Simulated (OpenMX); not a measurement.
# MnCo (P4/mmm) in OpenMX: notebook, part 2 of 2

OpenMX 3.8.5. Earlier steps stand in the parts before.

## (4) Single point, PBE, collinear spin, ferromagnetic start

This run uses another cell than the first one, of 11.62 Å³/atom, 1.085 times its volume.

The input, MnCo.dat:

```
System.CurrrentDirectory             ./
System.Name                          MnCo
DATA.PATH                            ./DFT_DATA13
level.of.stdout                      1
level.of.fileout                     0
Species.Number                       2
<Definition.of.Atomic.Species
  Co  Co6.0H-s3p2d2          Co_PBE13H
  Mn  Mn6.0-s3p2d2           Mn_PBE13
Definition.of.Atomic.Species>

Atoms.Number                         2
Atoms.SpeciesAndCoordinates.Unit     FRAC
<Atoms.SpeciesAndCoordinates
    1  Co    0.5000000000    0.5000000000    0.5000000000   9.500  7.500
    2  Mn    0.0000000000    0.0000000000    0.0000000000   9.500  5.500
Atoms.SpeciesAndCoordinates>

Atoms.UnitVectors.Unit               Ang
<Atoms.UnitVectors
     2.8536000000    0.0000000000    0.0000000000
     0.0000000000    2.8536000000    0.0000000000
     0.0000000000    0.0000000000    2.8536000000
Atoms.UnitVectors>

scf.XcType                           GGA-PBE
scf.SpinPolarization                 on
scf.ElectronicTemperature            580.226
scf.energycutoff                     500.0
scf.maxIter                          160
scf.EigenvalueSolver                 band
scf.Kgrid                            7 7 7
scf.Mixing.Type                      rmm-diisk
scf.Init.Mixing.Weight               0.01
scf.Min.Mixing.Weight                0.001
scf.Max.Mixing.Weight                0.2
scf.Mixing.History                   40
scf.Mixing.StartPulay                15
scf.criterion                        1.0e-8
scf.stress.tensor                    on
MD.Type                              nomd
```

Potentials or basis: OpenMX 2013 PBE set, Co6.0H-s3p2d2, Mn6.0-s3p2d2, grid cutoff 500 Ry.

The run is started by

```bash
$ openmx MnCo.dat -nt 1 > MnCo.std
```

MnCo.out:

```text
Required cutoff energy (Ryd) for 3D-grids = 500.0000
      Used cutoff energy (Ryd) for 3D-grids = 543.0451, 543.0451, 543.0451
  Num. of grids of a-, b-, and c-axes = 40, 40, 40

  Num.Grid1.    40
  Num.Grid2.    40
  Num.Grid3.    40

  Cell_Volume =    156.810737120705 (Bohr^3)
  GridVol     =      0.002450167768 (Bohr^3)
  Cell vectors (bohr) of the grid cell (gtv)
    gtv_a =  0.134813052025,  0.000000000000,  0.000000000000
    gtv_b =  0.000000000000,  0.134813052025,  0.000000000000
    gtv_c =  0.000000000000,  0.000000000000,  0.134813052025
    |gtv_a| =  0.134813052025
    |gtv_b| =  0.134813052025
    |gtv_c| =  0.134813052025

***********************************************************

***********************************************************
                  SCF history at MD= 1
***********************************************************

   SCF=   1  NormRD=  1.000000000000  Uele= -42.498332649590
   SCF=   2  NormRD= 15.133027836278  Uele= -42.544934140309
   SCF=   3  NormRD= 14.915481285741  Uele= -42.549649979180
   SCF=   4  NormRD=  7.423525747534  Uele= -42.751082402934
   SCF=   5  NormRD=  5.228751825679  Uele= -42.957974161111
   SCF=   6  NormRD=  5.023970636633  Uele= -43.219286374998
   SCF=   7  NormRD=  3.693508675964  Uele= -43.501674181240
   SCF=   8  NormRD=  5.842862329868  Uele= -43.755909447131
   SCF=   9  NormRD=  3.110132664107  Uele= -43.684252836051
   SCF=  10  NormRD=  2.837771532242  Uele= -43.697692888463
[... 12 lines left out ...]
   SCF=  23  NormRD=  0.006116533150  Uele= -43.842723008172
   SCF=  24  NormRD=  0.001891943008  Uele= -43.842589856645
   SCF=  25  NormRD=  0.000469298592  Uele= -43.842554741766
   SCF=  26  NormRD=  0.000134098337  Uele= -43.842538488739
   SCF=  27  NormRD=  0.000028028397  Uele= -43.842532989802
   SCF=  28  NormRD=  0.000003689294  Uele= -43.842531965461
   SCF=  29  NormRD=  0.000000677578  Uele= -43.842531709941
   SCF=  30  NormRD=  0.000000242668  Uele= -43.842531731259
   SCF=  31  NormRD=  0.000000026510  Uele= -43.842531743743
[... 174 lines left out ...]
  py          0    0.996172270  0.997924140   1.994096410  -0.001751871
  pz          0    0.996172262  0.997924134   1.994096395  -0.001751872
   sum over m      2.988516794  2.993772414   5.982289208  -0.005255620
  px          1    0.135111312  0.173852211   0.308963523  -0.038740899
  py          1    0.135111984  0.173852904   0.308964889  -0.038740920
  pz          1    0.135111874  0.173852792   0.308964666  -0.038740918
   sum over m      0.405335170  0.521557908   0.926893078  -0.116222738
   sum over m+mul  3.393851964  3.515330322   6.909182286  -0.121478358
  d3z^2-r^2   0    0.954526381  0.437985616   1.392511997   0.516540764
  dx^2-y^2    0    0.954526472  0.437985840   1.392512312   0.516540632
  dxy         0    0.839767242  0.788672063   1.628439305   0.051095179
  dxz         0    0.839767095  0.788672022   1.628439116   0.051095073
  dyz         0    0.839767999  0.788671914   1.628439913   0.051096085
   sum over m      4.428355188  3.241987456   7.670342644   1.186367732
  d3z^2-r^2   1    0.010700265 -0.001577780   0.009122486   0.012278045
  dx^2-y^2    1    0.010700246 -0.001577782   0.009122464   0.012278028
  dxy         1    0.006486106  0.003486309   0.009972415   0.002999797
  dxz         1    0.006486107  0.003486313   0.009972420   0.002999793
  dyz         1    0.006486112  0.003486309   0.009972421   0.002999804
   sum over m      0.040858836  0.007303369   0.048162206   0.033555467
   sum over m+mul  4.469214024  3.249290825   7.718504849   1.219923199

    2   Mn          Up spin      Down spin     Sum           Diff
            multiple
  s           0    1.003893424  1.002833639   2.006727063   0.001059785
   sum over m      1.003893424  1.002833639   2.006727063   0.001059785
  s           1    0.270598003  0.266854021   0.537452024   0.003743982
   sum over m      0.270598003  0.266854021   0.537452024   0.003743982
  s           2   -0.002266508 -0.001968016  -0.004234525  -0.000298492
   sum over m     -0.002266508 -0.001968016  -0.004234525  -0.000298492
   sum over m+mul  1.272224919  1.267719644   2.539944563   0.004505275
  px          0    0.997877076  1.000432310   1.998309386  -0.002555233
  py          0    0.997877074  1.000432306   1.998309381  -0.002555232
  pz          0    0.997877075  1.000432306   1.998309381  -0.002555232
   sum over m      2.993631225  3.001296923   5.994928148  -0.007665697
  px          1    0.079023663  0.073664051   0.152687714   0.005359612
  py          1    0.079024191  0.073664420   0.152688612   0.005359771
  pz          1    0.079024075  0.073664323   0.152688398   0.005359751
   sum over m      0.237071929  0.220992795   0.458064723   0.016079134
   sum over m+mul  3.230703154  3.222289717   6.452992871   0.008413437
  d3z^2-r^2   0    0.914975802  0.183152070   1.098127872   0.731823732
  dx^2-y^2    0    0.914975998  0.183151993   1.098127991   0.731824006
  dxy         0    0.808923176  0.293580352   1.102503528   0.515342824
  dxz         0    0.808922960  0.293580341   1.102503301   0.515342619
  dyz         0    0.808923836  0.293580269   1.102504104   0.515343567
   sum over m      4.256721772  1.247045024   5.503766796   3.009676748
  d3z^2-r^2   1    0.007286431  0.023886267   0.031172698  -0.016599836
  dx^2-y^2    1    0.007286427  0.023886266   0.031172694  -0.016599839
  dxy         1    0.003660532  0.016558425   0.020218958  -0.012897893
  dxz         1    0.003660524  0.016558421   0.020218945  -0.012897898
  dyz         1    0.003660558  0.016558478   0.020219036  -0.012897920
   sum over m      0.025554472  0.097447858   0.123002330  -0.071893386
   sum over m+mul  4.282276244  1.344492882   5.626769126   2.937783362

***********************************************************
       xyz-coordinates (Ang) and forces (Hartree/Bohr)
***********************************************************

<coordinates.forces
  2
    1    Co     1.42680   1.42680   1.42680   0.000000000161  0.000000000000  0.000000000000
    2    Mn     0.00000   0.00000   0.00000  -0.000000000163 -0.000000000000 -0.000000000000
coordinates.forces>

***********************************************************
       Fractional coordinates of the final structure
***********************************************************

     1     Co     0.50000000000000   0.50000000000000   0.50000000000000
     2     Mn     0.00000000000000   0.00000000000000   0.00000000000000
```

MnCo.std:

```text
*******************************************************
 Welcome to OpenMX   Ver. 3.8.5
 Copyright (C), 2002-2014, T. Ozaki
 OpenMX comes with ABSOLUTELY NO WARRANTY.
 This is free software, and you are welcome to
 redistribute it under the constitution of the GNU-GPL.
*******************************************************
[... 216 lines left out ...]
  Uzs   =       0.000000000000
  Uzo   =       0.000000000000
  Uef   =       0.000000000000
  UvdW  =       0.000000000000
  Utot  =    -251.518480322130

*******************************************************
             MD or geometry opt. at MD = 1
*******************************************************

outputting data on grids to files...

The calculation was normally finished.
```

Hardware: 1 thread of Intel Xeon Platinum 8488C (Sapphire Rapids), shared host.

What came out:

- Free energy: -6844.1856 eV
- Pressure: 3.3 GPa
- Band gap on the k mesh: none (metal or under the smearing width)
- Net moment: 4.03 μB per cell
- Site moments: Co +1.08; Mn +2.95 μB
- Mulliken charges: Co -0.38; Mn +0.38 e

Levels at points of the mesh, in eV from the Fermi level:
Spin up:
```
           k point  band 14  band 15  band 16  band 17  band 18  band 19  band 20  band 21  band 22  band 23
(0.00, 0.00, 0.00)    -2.14    -1.01    -1.01     0.28     0.28     0.28     9.87     9.87     9.87    16.06
```
Spin down:
```tsv
k point	band 10	band 11	band 12	band 13	band 14	band 15	band 16	band 17	band 18	band 19
(0.00, 0.00, 0.00)	-3.04	-3.04	-0.81	-0.81	-0.81	1.67	1.67	2.58	2.58	2.58
```

Caveat: Mulliken charges move with the basis; the basis of atomic orbitals isn't converged, which shifts pressures, moduli and gaps.

## (5) Single point, PBE, collinear spin, ferromagnetic start

This run uses another cell than the first one, of 12.09 Å³/atom, 1.129 times its volume.

MnCo.dat: that of step 4 with these lines changed.

```diff
@@ -20,4 +20,4 @@
 <Atoms.UnitVectors
-     2.8536000000    0.0000000000    0.0000000000
-     0.0000000000    2.8536000000    0.0000000000
+     2.9106720000    0.0000000000    0.0000000000
+     0.0000000000    2.9106720000    0.0000000000
      0.0000000000    0.0000000000    2.8536000000
```

The run is started by

```bash
$ openmx MnCo.dat -nt 1 > MnCo.std
```

The run converged. Its results:

| Quantity | Value |
| --- | --- |
| Free energy | -6844.1803 eV |
| Pressure | -4.2 GPa |
| Band gap on the k mesh | none (metal or under the smearing width) |
| Net moment | 4.07 μB per cell |
| Site moments | Co +1.04; Mn +3.03 μB |
| Mulliken charges | Co -0.37; Mn +0.37 e |

Levels at points of the mesh, in eV from the Fermi level:
Spin up:
```
           k point  band 16  band 17  band 18  band 19  band 20  band 21
(0.00, 0.00, 0.00)    -0.94     0.25     0.25     0.27     9.33     9.33
```
Spin down:
| k point | band 11 | band 12 | band 13 | band 14 | band 15 | band 16 | band 17 | band 18 |
| --- | --- | --- | --- | --- | --- | --- | --- | --- |
| (0.00, 0.00, 0.00) | -2.73 | -0.77 | -0.65 | -0.65 | 1.66 | 1.79 | 2.57 | 2.58 |

Caveat: Mulliken charges move with the basis; the basis of atomic orbitals isn't converged, which shifts pressures, moduli and gaps.

## (6) Single point, PBE, collinear spin, ferromagnetic start

This run uses another cell than the first one, of 12.57 Å³/atom, 1.174 times its volume.

MnCo.dat: that of step 5 with these lines changed.

```diff
@@ -20,4 +20,4 @@
 <Atoms.UnitVectors
-     2.9106720000    0.0000000000    0.0000000000
-     0.0000000000    2.9106720000    0.0000000000
+     2.9677440000    0.0000000000    0.0000000000
+     0.0000000000    2.9677440000    0.0000000000
      0.0000000000    0.0000000000    2.8536000000
```

Potentials or basis: OpenMX 2013 PBE set, Co6.0H-s3p2d2, Mn6.0-s3p2d2, grid cutoff 500 Ry.

The run is started by

```bash
$ openmx MnCo.dat -nt 1 > MnCo.std
```

Hardware: 1 thread of Intel Xeon Platinum 8488C (Sapphire Rapids), shared host.

It converged, with:

* Free energy: -6844.1291 eV
* Pressure: -10.2 GPa
* Band gap on the k mesh: none (metal or under the smearing width)
* Net moment: 4.10 μB per cell
* Site moments: Co +0.99; Mn +3.11 μB
* Mulliken charges: Co -0.36; Mn +0.36 e

Levels at points of the mesh, in eV from the Fermi level:
Spin up:
| k point | band 15 | band 16 | band 17 | band 18 | band 19 | band 20 | band 21 | band 22 |
| --- | --- | --- | --- | --- | --- | --- | --- | --- |
| (0.00, 0.00, 0.00) | -1.04 | -0.87 | 0.22 | 0.22 | 0.27 | 8.83 | 8.83 | 10.37 |
Spin down:
| k point | band 10 | band 11 | band 12 | band 13 | band 14 | band 15 | band 16 | band 17 | band 18 | band 19 |
| --- | --- | --- | --- | --- | --- | --- | --- | --- | --- | --- |
| (0.00, 0.00, 0.00) | -2.55 | -2.46 | -0.73 | -0.51 | -0.51 | 1.63 | 1.88 | 2.57 | 2.59 | 2.59 |

Caveat: Mulliken charges move with the basis; the basis of atomic orbitals isn't converged, which shifts pressures, moduli and gaps.

## (7) Summary

```tsv
cell	gap on the mesh (eV)	pressure (GPa)	moment (μB)
P4/mmm, 10.71 Å³/atom	none	25.1	3.98
P4/mmm, 11.16 Å³/atom	none	13.2	3.99
Pm-3m, 11.62 Å³/atom	none	3.3	4.03
P4/mmm, 12.09 Å³/atom	none	-4.2	4.07
P4/mmm, 12.57 Å³/atom	none	-10.2	4.10
```

Alike in all rows: task single point; level PBE; potentials or basis OpenMX 2013 PBE set, Co6.0H-s3p2d2, Mn6.0-s3p2d2, grid cutoff 500 Ry; spin collinear, ferromagnetic start; k mesh 7 × 7 × 7; smearing fermi-dirac 0.05 eV.

Caveats: the basis of atomic orbitals isn't converged, which shifts pressures, moduli and gaps.

Absolute energies hang on the potentials; compare differences alone.
